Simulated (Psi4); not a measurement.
# GeS (germanium sulfide): a chain of runs

Wanted: a structure relaxation (PBEh-3c/def2-mSVP), then the harmonic vibrations, then the energy (SCS-MP2/aug-cc-pVDZ) of GeS (germanium sulfide). 

The calculation is run with Psi4 1.11.

**Experimental background.**

From Huber and Herzberg, Constants of Diatomic Molecules, for the gas: bond length 2.01209 Å; harmonic wavenumber 575.8 cm⁻¹.

The runs below are set against these values where they give the same quantity.

**1. The molecule**

GeS: 2 atoms, total charge 0, spin state singlet. SMILES: `[S+]#[Ge-]`. Geometry: the measured bond length. The run starts from this shape.

Bond lengths: S1–Ge2 2.012 Å.

**2. A structure relaxation at PBEh-3c/def2-mSVP (density fitting) (run 1)**

run.py reads:

```python
import psi4

psi4.set_memory(1600000000)
psi4.set_num_threads(1)
psi4.core.set_output_file('run.log', False)

m = psi4.geometry("""
0 1
S
Ge 1 2.012086
""")

psi4.set_options({
    'reference': 'rks',
    'geom_maxiter': 60,
})

result = psi4.optimize('PBEH-3C', molecule=m)
print('E =', round(result, 9))
m.save_xyz_file('final.xyz', False)
for k, v in sorted(psi4.core.scalar_variables().items()):
    print(f'{k:45s} {v:18.10f}')
```

Run with:

```sh
python run.py
```

run.log:

```text
[...]
  Running in c2v symmetry.
[...]
  Nuclear repulsion =  134.655641887593276
[...]
  Multiplicity = 1
[...]
  Nalpha       = 24
  Nbeta        = 24
[...]
    Number of basis functions: 50
[...]
   @DF-RKS iter   1: -2472.33126118433847   -2.39186e+00   8.07774e-02 DIIS/ADIIS
[...]
   @DF-RKS iter   6: -2473.76074704182611   -6.36646e-12   8.92655e-09 DIIS
[...]
    Orbital Energies [Eh]
    ---------------------
    Doubly Occupied:
       1A1  -400.298138     2A1   -89.575743     3A1   -50.431886
       1B2   -44.845677     1B1   -44.845677     4A1   -44.843205
       5A1    -8.216281     6A1    -6.527165     7A1    -6.103691
       2B1    -6.102771     2B2    -6.102771     3B1    -4.647495
       3B2    -4.647495     8A1    -4.640884     1A2    -1.374960
       9A1    -1.374956    10A1    -1.371193     4B2    -1.369543
       4B1    -1.369543    11A1    -0.782783    12A1    -0.504520
       5B1    -0.323242     5B2    -0.323242    13A1    -0.322687
[...]
  @DF-RKS Final Energy: -2473.76074704182611
   => Energetics <=
    Nuclear Repulsion Energy =            135.4158821266913435
    One-Electron Energy =               -3714.4316356633498799
    Two-Electron Energy =                1165.8983253747164781
    DFT Exchange-Correlation Energy =     -60.6435566905618302
    Empirical Dispersion Energy =           0.0002378106777335
    VV10 Nonlocal Energy =                  0.0000000000000000
    Total Energy =                      -2473.7607470418261073
[...]
 Multipole Moments:
 ------------------------------------------------------------------------------------
     Multipole            Electronic (a.u.)      Nuclear  (a.u.)        Total (a.u.)
 ------------------------------------------------------------------------------------
 L = 1.  Multiply by 2.5417464519 to convert [e a0] to [Debye]
 Dipole X            :          0.0000000            0.0000000            0.0000000
 Dipole Y            :          0.0000000            0.0000000            0.0000000
 Dipole Z            :          6.5196181           -5.6997208            0.8198973
 Magnitude           :                                                    0.8198973
[...]
  -Total Gradient:
     Atom            X                  Y                   Z
    ------   -----------------  -----------------  -----------------
       1        0.000000000000    -0.000000000000     0.000019356764
       2       -0.000000000000     0.000000000000    -0.000000371611
[...]
    Final optimized geometry and variables:
    Molecular point group: c2v
    Full point group: C_inf_v
    Geometry (in Angstrom), charge = 0, multiplicity = 1:
    S
    GE            1    2.000790
[set-up sections that repeat, and orbital energies of the middle runs, are left out above]
```

Standard output:

```text
Some dependencies such as QCElemental have not yet finished migration to pydantic v2. If issues are encountered please downgrade pydantic or upgrade QCElemental as appropriate
Optimizer: Optimization complete!
E = -2473.760747042
CURRENT ENERGY                                  -2473.7607470418
CURRENT REFERENCE ENERGY                        -2473.7607470418
DD SOLVATION ENERGY                                 0.0000000000
DFT FUNCTIONAL TOTAL ENERGY                     -2473.7609848525
DFT TOTAL ENERGY                                -2473.7607470418
DFT VV10 ENERGY                                     0.0000000000
DFT XC ENERGY                                     -60.6435566906
DISPERSION CORRECTION ENERGY                       -0.0005324531
GRID ELECTRONS ALPHA                               24.0000031115
GRID ELECTRONS BETA                                24.0000031115
GRID ELECTRONS TOTAL                               48.0000062229
NUCLEAR REPULSION ENERGY                          135.4158821267
ONE-ELECTRON ENERGY                             -3714.4316356633
OPTIMIZATION ITERATIONS                             3.0000000000
PBEH3C DISPERSION CORRECTION ENERGY                -0.0005324531
PCM POLARIZATION ENERGY                             0.0000000000
PE ENERGY                                           0.0000000000
SCF ITERATION ENERGY                            -2473.7607470418
SCF ITERATIONS                                      6.0000000000
SCF TOTAL ENERGY                                -2473.7607470418
TWO-ELECTRON ENERGY                              1165.8983253747
XC GRID RADIAL POINTS                              75.0000000000
XC GRID SPHERICAL POINTS                          302.0000000000
XC GRID TOTAL POINTS                            41595.0000000000
```

It took 9 s on 1 thread of AMD EPYC 7B13 (Zen 3), shared host; peak memory 0.29 GiB.

The path in brief:

| step | energy from the first frame kept (eV) | largest force (eV/Å) |
| --- | --- | --- |
| 0 | 0.0000 | 0.3440 |
| 1 | -0.0019 | 0.0209 |
| 2 | -0.0020 | 0.0010 |

After the run. Bond lengths: S1–Ge2 2.001 Å.

**3. Vibrational wavenumbers at PBEh-3c/def2-mSVP (density fitting) (run 2)**

input.dat reads:

```
memory 1.6 GB

molecule {
  S      0.000000     0.000000     0.007885
  Ge     0.000000     0.000000     2.008675
  units angstrom
}

set reference rks
set t 298.15
set rotational_symmetry_number 1

frequency("pbeh-3c")
```

Run with:

```sh
psi4 input.dat output.dat -n 1
```

output.dat, cut to the lines that bear on the results:

```text
[...]
  Running in c2v symmetry.
[...]
  Nuclear repulsion =  135.415876660239206
[...]
  Multiplicity = 1
[...]
  Nalpha       = 24
  Nbeta        = 24
[...]
    Number of basis functions: 50
[...]
   @DF-RKS iter   1: -2472.33478051842349   -2.37656e+00   8.07475e-02 DIIS/ADIIS
[...]
  Running in cs symmetry.
[...]
   @DF-RKS iter  11: -2473.76074704296434    9.09495e-13   2.25775e-09 DIIS
[...]
  @DF-RKS Final Energy: -2473.76074704296434
   => Energetics <=
    Nuclear Repulsion Energy =            135.4158713549697381
    One-Electron Energy =               -3714.4316161591250420
    Two-Electron Energy =                1165.8983167291726204
    DFT Exchange-Correlation Energy =     -60.6435567786609298
    Empirical Dispersion Energy =           0.0002378106796769
    VV10 Nonlocal Energy =                  0.0000000000000000
    Total Energy =                      -2473.7607470429643399
[...]
 Multipole Moments:
 ------------------------------------------------------------------------------------
     Multipole            Electronic (a.u.)      Nuclear  (a.u.)        Total (a.u.)
 ------------------------------------------------------------------------------------
 L = 1.  Multiply by 2.5417464519 to convert [e a0] to [Debye]
 Dipole X            :          0.0000000            0.0000000            0.0000000
 Dipole Y            :          0.0018250           -0.0015955            0.0002295
 Dipole Z            :          6.5196184           -5.6997210            0.8198974
 Magnitude           :                                                    0.8198974
[...]
  -Total Gradient:
     Atom            X                  Y                   Z
    ------   -----------------  -----------------  -----------------
       1        0.000000000000     0.000000005387     0.000019239363
       2        0.000000000000    -0.000000000073    -0.000000253977
[...]
  ==> Harmonic Vibrational Analysis <==
[...]
  Freq [cm^-1]                 616.4362
[...]
  IR activ [km/mol]            43.2419
[...]
  Total E_0, Enthalpy at 0 [K]                                                        -2473.75934270 [Eh]
[...]
  Total H, Enthalpy at  298.15 [K]                                                    -2473.75588692 [Eh]
[...]
  Total G, Gibbs energy at  298.15 [K]                                                -2473.78259484 [Eh]
[...]
```

Standard output:

```text
Warning: used thermodynamics relations inappropriate for low-frequency modes: ['616.4362']
```

It took 13 s on 1 thread of AMD EPYC 7B13 (Zen 3), shared host; peak memory 0.33 GiB.

**4. A single-point energy at SCS-MP2/aug-cc-pVDZ (density fitting) (run 3)**

ges.xyz reads:

```xyz
2
GeS
S      0.000000     0.000000     0.007885
Ge     0.000000     0.000000     2.008675
```

run.py reads:

```python
import psi4

psi4.set_memory(1600000000)
psi4.set_num_threads(1)
psi4.set_output_file('psi4.out', False)

with open('ges.xyz') as f:
    atoms = ''.join(f.readlines()[2:])
geom = psi4.geometry('0 1\n' + atoms + '')

psi4.set_options({
    'basis': 'aug-cc-pVDZ',
    'freeze_core': True,
})

result = psi4.energy("scs-mp2", molecule=geom)
print('E =', round(result, 9))
for k, v in sorted(psi4.core.scalar_variables().items()):
    print(f'{k:45s} {v:18.10f}')
```

Run with:

```sh
python run.py
```

psi4.out:

```text
[...]
  Running in c2v symmetry.
[...]
  Nuclear repulsion =  135.415876660239206
[...]
  Multiplicity = 1
[...]
  Nalpha       = 24
  Nbeta        = 24
[...]
    Number of basis functions: 63
[...]
   @RHF iter   1: -2472.19982075910366   -3.97232e+00   3.15887e-02 ADIIS/DIIS
[...]
   @RHF iter  12: -2472.90731237618229    0.00000e+00   2.34461e-09 DIIS
[...]
    Orbital Energies [Eh]
    ---------------------
    Doubly Occupied:
       1A1  -405.337449     2A1   -91.941975     3A1   -52.238393
       1B2   -46.326557     1B1   -46.326557     4A1   -46.324805
       5A1    -8.945512     6A1    -7.254537     7A1    -6.626460
       2B1    -6.624495     2B2    -6.624495     3B2    -5.227106
       3B1    -5.227106     8A1    -5.222263     9A1    -1.695031
       1A2    -1.695031    10A1    -1.689774     4B1    -1.688623
       4B2    -1.688623    11A1    -0.935117    12A1    -0.586911
      13A1    -0.384530     5B1    -0.379652     5B2    -0.379652
[...]
  @RHF Final Energy: -2472.90731237618229
   => Energetics <=
    Nuclear Repulsion Energy =            135.4158766602392063
    One-Electron Energy =               -3713.9050731448260194
    Two-Electron Energy =                1105.5818841084046653
    Total Energy =                      -2472.9073123761822899
[...]
 Multipole Moments:
 ------------------------------------------------------------------------------------
     Multipole            Electronic (a.u.)      Nuclear  (a.u.)        Total (a.u.)
 ------------------------------------------------------------------------------------
 L = 1.  Multiply by 2.5417464519 to convert [e a0] to [Debye]
 Dipole X            :          0.0000000            0.0000000            0.0000000
 Dipole Y            :          0.0000000            0.0000000            0.0000000
 Dipole Z            :          6.7716458           -5.6997210            1.0719248
 Magnitude           :                                                    1.0719248
[...]
	SCS-MP2 Total Energy (a.u.)        : -2473.13030747112134
	SOS-MP2 Total Energy (a.u.)        : -2473.10970597339656
	SCSN-MP2 Total Energy (a.u.)       : -2473.01608828416875
[...]
	SOS-PI-MP2 Total Energy (a.u.)     : -2473.14343823959871
[...]
	MP2 Total Energy (a.u.)            : -2473.13777820036830
[...]
```

Standard output:

```text
E = -2473.130307471
CURRENT CORRELATION ENERGY                         -0.2229950949
CURRENT ENERGY                                  -2473.1303074711
CURRENT REFERENCE ENERGY                        -2472.9073123762
DD SOLVATION ENERGY                                 0.0000000000
HF KINETIC ENERGY                                2472.0442074574
HF POTENTIAL ENERGY                             -4944.9515198336
HF TOTAL ENERGY                                 -2472.9073123762
HF VIRIAL RATIO                                     2.0003491462
MP2 CORRELATION ENERGY                             -0.2304658242
MP2 DOUBLES ENERGY                                 -0.2304658242
MP2 OPPOSITE-SPIN CORRELATION ENERGY               -0.1686613310
MP2 SAME-SPIN CORRELATION ENERGY                   -0.0618044932
MP2 SINGLES ENERGY                                  0.0000000000
MP2 TOTAL ENERGY                                -2473.1377782004
NUCLEAR REPULSION ENERGY                          135.4158766602
ONE-ELECTRON ENERGY                             -3713.9050731448
PCM POLARIZATION ENERGY                             0.0000000000
PE ENERGY                                           0.0000000000
SCF ITERATION ENERGY                            -2472.9073123762
SCF ITERATIONS                                     12.0000000000
SCF TOTAL ENERGY                                -2472.9073123762
SCS(N)-MP2 CORRELATION ENERGY                      -0.1087759080
SCS(N)-MP2 TOTAL ENERGY                         -2473.0160882842
SCS-MP2 CORRELATION ENERGY                         -0.2229950949
SCS-MP2 TOTAL ENERGY                            -2473.1303074711
SCS-MP2-VDW CORRELATION ENERGY                     -0.2467887503
SCS-MP2-VDW TOTAL ENERGY                        -2473.1541011265
SOS-MP2 CORRELATION ENERGY                         -0.2023935972
SOS-MP2 TOTAL ENERGY                            -2473.1097059734
SOS-PI-MP2 CORRELATION ENERGY                      -0.2361258634
SOS-PI-MP2 TOTAL ENERGY                         -2473.1434382396
TWO-ELECTRON ENERGY                              1105.5818841084
```

Run time: 14 s. Hardware: 1 thread of AMD EPYC 7B13 (Zen 3), shared host; peak memory 0.44 GiB.

**5. Outcome**

```
                                                                           quantity             value
                                  run 1, PBEh-3c/def2-mSVP: total energy at the end    -2473.76075 Eh
                                            run 1, PBEh-3c/def2-mSVP: dipole moment            2.08 D
                                              run 1, PBEh-3c/def2-mSVP: HOMO energy          -8.78 eV
                                              run 1, PBEh-3c/def2-mSVP: LUMO energy          -1.85 eV
                                            run 1, PBEh-3c/def2-mSVP: HOMO–LUMO gap           6.93 eV
                                              run 1, PBEh-3c/def2-mSVP: bond length           2.001 Å
                                      run 2, PBEh-3c/def2-mSVP: harmonic wavenumber          616 cm⁻¹
                                        run 2, PBEh-3c/def2-mSVP: zero-point energy        3.7 kJ/mol
run 2, PBEh-3c/def2-mSVP: ideal-gas entropy at 298.15 K (symmetry number 1 as used)  56.2 cal/(mol K)
                                           run 3, SCS-MP2/aug-cc-pVDZ: total energy    -2473.13031 Eh
                    run 3, SCS-MP2/aug-cc-pVDZ: HOMO energy (Hartree–Fock orbitals)         -10.33 eV
                    run 3, SCS-MP2/aug-cc-pVDZ: LUMO energy (Hartree–Fock orbitals)           0.28 eV
                  run 3, SCS-MP2/aug-cc-pVDZ: HOMO–LUMO gap (Hartree–Fock orbitals)          10.61 eV
           run 3, SCS-MP2/aug-cc-pVDZ: correlation energy (14 core orbitals frozen)        -223.0 mEh
```

In words: The optimisation (run 1, PBEh-3c/def2-mSVP) took 3 steps and changed the energy by -0.002 eV. The one mode (run 2, PBEh-3c/def2-mSVP) is real, so the shape is a minimum at this level. At PBEh-3c/def2-mSVP: The measured harmonic wavenumber is 576 cm⁻¹ (Huber and Herzberg, Constants of Diatomic Molecules); the computed value is 41 cm⁻¹ (7 %) too high.
